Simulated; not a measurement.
**MnO: stress in a strained cell**

Aim: deform MnO (equal xx and yy strain of +1 %) and compute stress, forces and field gradients with LAPW, PAW and all-electron datasets made for the crystal.

Computed with an electronic-structure code (DFT PBE, scalar-relativistic, unless a step's input says otherwise).

### Step 1. The system as given

It takes space group P6_3mc (No. 186, hexagonal). Conventional cell: a = 3.372 Å, b = 3.372 Å, c = 5.386 Å, α = 90.00°, β = 90.00°, γ = 120.00°. Mn (site symmetry 3m) is surrounded by 4 O at 1.96 to 2.08 Å. O (site symmetry 3m) has 4 Mn at 1.96 to 2.08 Å as nearest neighbours.

Coordinates:

```
Mn O
1.0
     3.37170    0.00000    0.00000
    -1.68585    2.91998    0.00000
     0.00000    0.00000    5.38550
Mn O
2 2
Cartesian
  0.0000 1.9467 0.0590
  1.6859 0.9733 2.7518
  0.0000 1.9467 2.0221
  1.6859 0.9733 4.7148
```

Atoms are numbered in the order of the input: Mn1, Mn2, O3, O4.

### Step 2. The deformed structure

Space group P6_3mc before, P6_3mc after.

### Step 3. All-electron LAPW

Contents of input.yaml:

```yaml
crystal:
  lattice:
    - [3.4054179386, 0.0, 0.0]
    - [-1.7027089692, 2.9491784453, 0.0]
    - [0.0, 0.0, 5.3855]
  atoms:
    - { symbol: Mn, position: [0.3333333333, 0.6666666667, 0.01096], spin: 4.0 }
    - { symbol: Mn, position: [0.6666666667, 0.3333333333, 0.51096], spin: 4.0 }
    - { symbol: O, position: [0.3333333333, 0.6666666667, 0.37547] }
    - { symbol: O, position: [0.6666666667, 0.3333333333, 0.87547] }
magnetization:
  spin_polarized: true
kpoints:
  mp_grid: { grid: [14, 14, 8] }
  band_path:
    path:
      - [0.0, 0.0, 0.0]
      - [0.5, 0.0, 0.0]
      - [0.3333333333, 0.3333333333, 0.0]
      - [0.0, 0.0, 0.0]
      - [0.0, 0.0, 0.5]
      - [0.5, 0.0, 0.5]
      - [0.3333333333, 0.3333333333, 0.5]
      - [0.0, 0.0, 0.5]
      - [0.5, 0.0, 0.5]
    npoints: 5
scf:
  occupations: { method: fermi_dirac, width: 0.05 }
hamiltonian:
  xc: pbe
  pseudopotentials: { kind: all_electron, lapw: { basis_error: 0.0005 } }
output:
  forces: true
  stress: true
  eigenvalues: true
```

Run with:

```
$ dft run input.yaml --threads 1 --pin off --max-ram 6144MiB --backend cpu --events-out ev --progress --plain --runs-dir out
```

Output, cut to the lines that bear on the results:

```text
LAPW: plane waves up to 10.943 Å⁻¹, error target 5.0e-4 eV per atom; small_component_spin mean_spin; O in spheres of 0.894 Å, 8 of its electrons in bands, Dirac shells []; Mn in spheres of 1.069 Å, 21 of its electrons in bands, Dirac shells []
[...]
Pseudopotentials: kind: all_electron
Pseudopotential: Mn, LAPW, valence charge 21, Koelling and Harmon's equation, gaussian nucleus
Pseudopotential: O, LAPW, valence charge 8, Koelling and Harmon's equation, gaussian nucleus
Functional definition: PBE
[...]
Crystal: 4 atoms, lattice volume = 54.088 Å³
Basis set: ecut = 456.21858914458096 eV, 1177 PW (Γ), exchange–correlation at level 2
Bands: 40, of which v1, the nominal top of the filled ones, is band 29 counted from 1 (28 counted from 0)
Symmetry: 12 space group operations
Space group: P63mc (ITA 186), of the structure as read, at distance tolerance 3.8e-5 Å
Magnetic group: BNS 186.203 (UNI 1433), of the structure as read, at distance tolerance 3.8e-5 Å
k-points: 120 of 1568 (time reversal used)
[...]
Starting moments: Σ|m| = 8 μB on 2 of 4 sites
[...]
SCF iter   1: F=—  HF=-67156.020194 eV  |F-HF|=—  |Δ(HF+E_count)|=         —  Δρ=6.19e-2 (↑6.17e-2 ↓6.19e-2)  dr2=7.28e0  dr2_m=6.20e-1  M=10.000 μB ∫|m|=10.000 μB  β_m=0.30  ethr=1.26e-2  ⟨swp⟩=2.0  Hψ=56412  notcnv=0
[...]
spin=Collinear: Kerker preconditioning applied to the charge; magnetization (m = ρ↑ − ρ↓) channel mixes plain (no charge-response kernel on spin).
[...]
the basis was enlarged: its passes take 1.5 MiB over the memory plan, 2 of 2 planned eigensolver slots
[...]
SCF iter  12: F=-67152.858199 eV  HF=-67152.858199 eV  |F-HF|=5.24e-8  |Δ(HF+E_count)|=   8.01e-7  Δρ=5.59e-6 (↑5.49e-6 ↓5.59e-6)  dr2=9.36e-8  dr2_m=1.07e-9  M=9.997 μB ∫|m|=9.997 μB  ethr=1.63e-9  ⟨swp⟩=3.0  Hψ=27593  notcnv=0
[...]
WARN: an SCF from antiferromagnetic starting moments (-4.16, 4.16, 0.00, 0.00 Bohr magnetons, atom by atom) was not made, by what the run has read of turns of its moments that order reads lower: the deck asks for what bars it, or types moments that do (magnetization.spin_polarized, in the [...]
NSCF: frozen V_eff on 41 k-points
SCF converged after 12 iterations
Magnetization: 9.9970 μB (33.9985 up, 24.0015 down)
Absolute magnetization: 9.9974 μB (∫|ρ↑−ρ↓|)
Spin contamination: 0.0123 ħ² per cell (⟨S²⟩ above its minimum at these occupations)
Per-site moments (μB) at R_I (Å): [(4.223398706517871, 1.0692603273287085), (4.223398706517871, 1.0692603273287085), (0.22173220755259493, 0.8938082484192901), (0.22173220755259493, 0.8938082484192901)]
Free energy (F): -67152.858199 eV
[...]
E sigma→0 (E₀):  -67152.857079 eV
Entropy (-TS):   -0.002240 eV (-0.560 meV/atom)
Fermi energy:    10.593163 eV
[...]
--- Forces (eV/Å), atoms counted from 1 ---
  atom   1  Mn    -0.00000000     0.00000000    -0.69578538
  atom   2  Mn     0.00000000    -0.00000000    -0.69578538
  atom   3  O      0.00000000    -0.00000000     0.69577739
  atom   4  O     -0.00000000     0.00000000     0.69577739
[...]
--- Stress (GPa, compression-positive) ---
        0.669439       0.000000       0.000000
        0.000000       0.669439       0.000000
        0.000000       0.000000       9.621423
  P = ⅓ Tr σ = 3.6534 GPa (36.534 kbar)
--- Band table (eV; the first three rows and the last of 240) ---
[...]
```

Caution: the run may have ended on a state that is not the lowest.

Run time: 5.7 min. Hardware: 1 thread of Intel Xeon Platinum 8488C (Sapphire Rapids), shared host; peak memory 1.3 GiB.

In short: pressure 3.65 GPa; no gap; largest force 0.696 eV/Å; spin moments Mn1 4.22, O3 0.22 μB.

### Step 4. PAW on the default files

Contents of input.yaml:

```yaml
crystal:
  lattice:
    - [3.4054179386, 0.0, 0.0]
    - [-1.7027089692, 2.9491784453, 0.0]
    - [0.0, 0.0, 5.3855]
  atoms:
    - { symbol: Mn, position: [0.3333333333, 0.6666666667, 0.01096], spin: 4.0 }
    - { symbol: Mn, position: [0.6666666667, 0.3333333333, 0.51096], spin: 4.0 }
    - { symbol: O, position: [0.3333333333, 0.6666666667, 0.37547] }
    - { symbol: O, position: [0.6666666667, 0.3333333333, 0.87547] }
magnetization:
  spin_polarized: true
kpoints:
  mp_grid: { grid: [14, 14, 8] }
scf:
  occupations: { method: fermi_dirac, width: 0.05 }
hamiltonian:
  xc: pbe
  pseudopotentials: { kind: paw }
output:
  forces: true
  stress: true
  eigenvalues: true
  efg: { contact_densities: true }
```

Run with:

```
$ dft run input.yaml --threads 1 --pin off --max-ram 6144MiB --backend cpu --events-out ev --progress --plain --runs-dir out
```

Output:

```text
Engine: dft
Pseudopotentials: kind: paw
Pseudopotential: Mn, paw, valence charge 15, recommended cutoff 420 eV (normal)
Pseudopotential: O, paw, valence charge 6, recommended cutoff 420 eV (normal)
Functional definition: PBE
  parameter kappa = 0.804
  parameter beta = 0.06672455060314922
  exchange = pbe_x(kappa = kappa, mu = beta*pi^2/3)
  correlation = pbe_c(beta = beta)
Crystal: 4 atoms, lattice volume = 54.088 Å³
Basis set: ecut = 420 eV, 1085 PW (Γ), exchange–correlation on 48×48×72 points (8 copies of the dense FFT grid, shifted against one another)
Bands: 30, of which v1, the nominal top of the filled ones, is band 21 counted from 1 (20 counted from 0)
Symmetry: 12 space group operations
Space group: P63mc (ITA 186), of the structure as read, at distance tolerance 3.8e-5 Å
Magnetic group: BNS 186.203 (UNI 1433), of the structure as read, at distance tolerance 3.8e-5 Å
k-points: 120 of 1568 (time reversal used)
Non-local potential: Mn, projectors of the file, l = 0: 3, l = 1: 2, l = 2: 3, l = 3: 1
Non-local potential: O, projectors of the file, l = 0: 2, l = 1: 2, l = 2: 1
PAW form: soft (Blöchl's): semilocal exchange-correlation on the pseudo side does not see the compensation charge
PAW one-centre angular grid: Mn, 590 points (default); XC on 64 Gauss nodes
PAW one-centre angular grid: O, 110 points (default); XC on 64 Gauss nodes
Initial density: superposition of atomic densities (chi_scale 0.1, normalization cell, long waves kept (reshape's long-wave potential 0.00 eV rms))
Starting moments: Σ|m| = 8 μB on 2 of 4 sites
Initial wavefunctions: pseudopotential atomic-orbital guess
Functional: x = pbe(κ = 0.804, μ = 0.2195149727645171), c = pbe(β = 0.06672455060314922)
SCF iter   1: F=—  HF=-8933.257473 eV  |F-HF|=—  |Δ(HF+E_count)|=         —  Δρ=1.40e-1 (↑1.40e-1 ↓4.99e-2)  dr2=9.57e0  dr2_m=2.86e0  M=9.877 μB ∫|m|=9.877 μB  β_m=0.30  ethr=3.10e-3  ⟨swp⟩=5.0  Hψ=24598  notcnv=0
Mixer restart at iter 1: flushing history
preconditioner: auto → Kerker (q_TF=auto, 2.616 Å⁻¹)  [metal: Δε(μ)=0.021 eV  Ē_g=9.571 eV  σ=0.050 eV  W_gap=0.10  n_scr=22 (ndim 8)  ℏωp=25.7 eV  f_vac=0.000  D(μ)=1.43/eV (n_scr^D=8)]
spin=Collinear: Kerker preconditioning applied to the charge; magnetization (m = ρ↑ − ρ↓) channel mixes plain (no charge-response kernel on spin).
SCF iter   2: F=—  HF=-8932.537378 eV  |F-HF|=—  |Δ(HF+E_count)|=   7.20e-1  Δρ=8.06e-2 (↑8.06e-2 ↓3.03e-2)  dr2=2.68e0  dr2_m=1.24e0  M=9.989 μB ∫|m|=9.989 μB  β_m=0.47  ethr=3.10e-3  ⟨swp⟩=2.8  Hψ=16532  notcnv=0  defer=368
SCF iter   3: F=—  HF=-8932.385890 eV  |F-HF|=—  |Δ(HF+E_count)|=   1.51e-1  Δρ=1.67e-2 (↑1.67e-2 ↓1.33e-2)  dr2=3.80e-1  dr2_m=4.54e-2  M=9.990 μB ∫|m|=9.990 μB  β_m=0.55  ethr=3.10e-3  ⟨swp⟩=3.0  Hψ=13614  notcnv=0  defer=368
SCF iter   4: F=—  HF=-8932.340771 eV  |F-HF|=—  |Δ(HF+E_count)|=   4.51e-2  Δρ=6.62e-3 (↑6.62e-3 ↓5.87e-3)  dr2=8.00e-2  dr2_m=3.46e-3  M=9.994 μB ∫|m|=9.994 μB  β_m=0.78  ethr=9.06e-4  ⟨swp⟩=2.2  Hψ=10482  notcnv=0  defer=364
SCF iter   5: F=—  HF=-8932.352593 eV  |F-HF|=—  |Δ(HF+E_count)|=         —  Δρ=4.37e-3 (↑4.37e-3 ↓2.24e-3)  dr2=1.34e-2  dr2_m=1.26e-3  M=9.994 μB ∫|m|=9.994 μB  β_m=0.78  ethr=1.90e-4  ⟨swp⟩=2.1  Hψ=11795  notcnv=0  defer=364
Mixer restart at iter 5: flushing history
SCF iter   6: F=—  HF=-8932.356644 eV  |F-HF|=—  |Δ(HF+E_count)|=   4.05e-3  Δρ=1.67e-3 (↑1.67e-3 ↓1.04e-3)  dr2=3.77e-3  dr2_m=2.08e-4  M=9.997 μB ∫|m|=9.997 μB  β_m=0.75  ethr=3.19e-5  ⟨swp⟩=2.0  Hψ=13574  notcnv=0  defer=364
SCF iter   7: F=—  HF=-8932.357606 eV  |F-HF|=—  |Δ(HF+E_count)|=   9.63e-4  Δρ=9.56e-4 (↑9.56e-4 ↓7.10e-4)  dr2=1.36e-3  dr2_m=4.89e-5  M=9.996 μB ∫|m|=9.996 μB  β_m=0.88  ethr=8.98e-6  ⟨swp⟩=2.2  Hψ=12905  notcnv=0  defer=364
SCF iter   8: F=—  HF=-8932.358656 eV  |F-HF|=—  |Δ(HF+E_count)|=   1.05e-3  Δρ=4.03e-4 (↑4.03e-4 ↓3.59e-4)  dr2=3.57e-4  dr2_m=6.85e-6  M=9.997 μB ∫|m|=9.997 μB  β_m=0.94  ethr=3.25e-6  ⟨swp⟩=2.0  Hψ=10188  notcnv=0  defer=364
SCF iter   9: F=—  HF=-8932.359028 eV  |F-HF|=—  |Δ(HF+E_count)|=   3.73e-4  Δρ=1.66e-4 (↑1.66e-4 ↓1.20e-4)  dr2=3.35e-5  dr2_m=1.44e-6  M=9.997 μB ∫|m|=9.997 μB  β_m=0.97  ethr=8.49e-7  ⟨swp⟩=2.0  Hψ=9781  notcnv=0  defer=364
SCF iter  10: F=—  HF=-8932.359203 eV  |F-HF|=—  |Δ(HF+E_count)|=   1.75e-4  Δρ=4.38e-5 (↑4.38e-5 ↓3.89e-5)  dr2=2.73e-6  dr2_m=9.34e-8  M=9.997 μB ∫|m|=9.997 μB  β_m=0.98  ethr=7.98e-8  ⟨swp⟩=2.1  Hψ=10786  notcnv=0  defer=364
SCF iter  11: F=—  HF=-8932.359204 eV  |F-HF|=—  |Δ(HF+E_count)|=   8.16e-7  Δρ=1.17e-5 (↑1.17e-5 ↓1.13e-5)  dr2=3.01e-7  dr2_m=8.77e-9  M=9.997 μB ∫|m|=9.997 μB  β_m=0.99  ethr=6.51e-9  ⟨swp⟩=2.4  Hψ=11211  notcnv=0  defer=364
SCF iter  12: F=-8932.359204 eV  HF=-8932.359204 eV  |F-HF|=6.55e-8  |Δ(HF+E_count)|=   2.24e-7  Δρ=9.60e-6 (↑4.90e-6 ↓9.60e-6)  dr2=9.64e-8  dr2_m=4.31e-9  M=9.997 μB ∫|m|=9.997 μB  ethr=2.38e-10  ⟨swp⟩=5.5  Hψ=28348  notcnv=0
SCF 1 converged in 12 iterations: F = -8932.359204 eV  dr2 = 9.64e-8
WARN: an SCF from antiferromagnetic starting moments (-4.43, 4.43, 0.00, 0.00 Bohr magnetons, atom by atom) was not made, by what the run has read of turns of its moments that order reads lower: the deck asks for what bars it, or types moments that do (magnetization.spin_polarized, in the input reference, names some of the keys), or the run goes by scf.lower_state_search: light, the default, which as a rule tries one only behind a close that has lost an order of both signs, or on which an open d or half-filled 4f shell of a PAW file has lost a moment that was set nearer to Hund's than to what is left; or, under a Hubbard U, one that names an f shell that the input leaves bare beside given moments, or a larger moment for a shell of low spin that is given one. standard, with a start from the atoms, tries one behind each close (in a relaxation, ahead of its steps or at their end). To set out from that order, type those moments (crystal.atoms[].spin; where shells were raised to Hund's moment, beside crystal.symmetry.detect: false) under scf.lower_state_search: light. The bands of the close that named these starting moments, or of the one ahead of a search that led to it (under cold or Methfessel-Paxton smearing those of the Gaussian ahead of it) read a cost of -653.83 meV for the turn to them, carried on from a small turn (-653.83 by the pairs of d shells alone)
SCF converged after 12 iterations
Magnetization: 9.9970 μB (25.9985 up, 16.0015 down)
Absolute magnetization: 9.9970 μB (∫|ρ↑−ρ↓|, with the PAW one-centre terms)
Spin contamination: 0.0124 ħ² per cell (⟨S²⟩ above its minimum at these occupations)
Per-site moments (μB) at R_I (Å): [(3.8455226740918276, 0.8097657995625), (3.845522674091827, 0.8097657995624999), (0.22173067672419214, 0.8097657995625), (0.22173067672419194, 0.8097657995624999)]
Free energy (F): -8932.359204 eV
Harris-Foulkes:  -8932.359204 eV  (|F-HF|=6.55e-8)
Internal energy: -8932.356957 eV  (E = F + TS)
E sigma→0 (E₀):  -8932.358081 eV
Entropy (-TS):   -0.002247 eV (-0.562 meV/atom)
Fermi energy:    10.432681 eV
--- Per-component energies (eV) ---
  E_band       = -623.204210
  E_kinetic    = 946.585509
  E_local      = -5266.608427  (includes V_loc(G=0)·N_el)
  E_nonlocal   = 603.630365
  E_hartree    = 2126.363483
  E_xc         = -368.478136
  E_vxc        = -470.596456  (∫ρ·V_xc dr)
  E_paw        = -2930.162352  (= ΣΔE_a)
  E_vpaw       = -688.948529  (= ΣTr[D̂ρ^β])
  E_aug_tail   = 0.004842  (compensation charges beyond the density's cutoff)
  E_ewald      = -4043.692241
  E_smearing   = -0.002247  (= −TS)
  E_closure    = -0.000000  (closes the sum)
  Σ components = -8932.359204   (vs F -8932.359204, Δ=0.00e0)
--- Forces (eV/Å), atoms counted from 1 ---
  atom   1  Mn    -0.00000000     0.00000000    -0.69560082
  atom   2  Mn     0.00000000    -0.00000000    -0.69560082
  atom   3  O      0.00000000    -0.00000000     0.69562097
  atom   4  O     -0.00000000     0.00000000     0.69562097
  max |Σ_I F_I| component: 4.03e-5 eV/Å
--- Stress (GPa, compression-positive) ---
        0.659968       0.000000      -0.000000
        0.000000       0.659968       0.000000
        0.000000       0.000000       9.616410
  P = ⅓ Tr σ = 3.6454 GPa (36.454 kbar)
--- PAW observables at the nuclei: V_zz in 10²¹ V/m², potentials from the cell's mean, atoms counted from 1 ---
  atom   1  Mn V_zz =    -2.938803   η = 0.0000   by run symmetry: allowed
            electrostatic potential = -3029.006177 V   contact ρ = 87782.530883 e/Å³   contact ρ_s (e/Å³): all electrons -2.500108, valence +6.774421
  atom   2  Mn V_zz =    -2.938803   η = 0.0000   by run symmetry: allowed
            electrostatic potential = -3029.006177 V   contact ρ = 87782.530883 e/Å³   contact ρ_s (e/Å³): all electrons -2.500108, valence +6.774421
  atom   3  O  V_zz =    +0.032578   η = 0.0000   by run symmetry: allowed
            electrostatic potential = -623.346347 V   contact ρ = 2157.152919 e/Å³   contact ρ_s (e/Å³): all electrons +2.061000, valence +2.367427
  atom   4  O  V_zz =    +0.032578   η = 0.0000   by run symmetry: allowed
            electrostatic potential = -623.346347 V   contact ρ = 2157.152919 e/Å³   contact ρ_s (e/Å³): all electrons +2.061000, valence +2.367427
--- Band table (eV; the first three rows and the last of 240) ---
  k-point 0 ↑: bands = ["-71.3527", "-71.3498", "-40.1215", "-40.1215", "-40.1185", "-40.1157", "-40.1157", "-40.0830", "-9.4802", "-8.9717", "3.4528", "4.1397", "4.3088", "4.3088", "4.6579", "4.6579", "7.2960", "7.2960", "7.7755", "7.8302", "7.8302", "8.9331", "9.3367", "9.3367", "10.3913", "10.3913", "10.4873", "14.0780", "16.0499", "21.7247"]
  k-point 1 ↑: bands = ["-71.3526", "-71.3499", "-40.1213", "-40.1213", "-40.1171", "-40.1159", "-40.1159", "-40.0844", "-9.4604", "-8.9905", "3.4342", "4.0640", "4.3166", "4.3166", "4.6379", "4.6379", "7.3233", "7.3233", "7.8227", "7.8227", "7.8946", "9.0261", "9.3705", "9.3705", "10.3496", "10.3496", "10.5141", "13.7643", "16.3689", "21.7109"]
  k-point 2 ↑: bands = ["-71.3522", "-71.3502", "-40.1206", "-40.1206", "-40.1165", "-40.1165", "-40.1133", "-40.0883", "-9.4043", "-9.0443", "3.4050", "3.8785", "4.3411", "4.3411", "4.5851", "4.5851", "7.3993", "7.3993", "7.7918", "7.7918", "8.2075", "9.1935", "9.4730", "9.4730", "10.2305", "10.2305", "10.6553", "13.1104", "17.0538", "21.1029"]
  k-point 119 ↓: bands = ["-66.5073", "-66.5073", "-35.3968", "-35.3968", "-35.3831", "-35.3831", "-35.3608", "-35.3608", "-8.4791", "-8.4791", "4.5110", "4.5110", "4.9849", "4.9849", "5.9129", "5.9129", "11.1098", "11.1098", "11.9703", "11.9703", "12.3896", "12.3896", "12.6307", "12.6307", "13.0102", "13.0102", "17.4889", "17.4889", "18.1715", "18.1715"]
```

Caution: the run may have ended on a state that is not the lowest.

Wall time 32 s (1 thread of Intel Xeon Platinum 8488C (Sapphire Rapids), shared host); peak memory 0.7 GiB.

Read from it: pressure 3.65 GPa; no gap; largest force 0.696 eV/Å; spin moments Mn1 3.85, O3 0.22 μB; Vzz Mn1 -2.94 (η = 0.00), O3 0.03 (η = 0.00) (10²¹ V/m²).

[end of part 1 of 2]
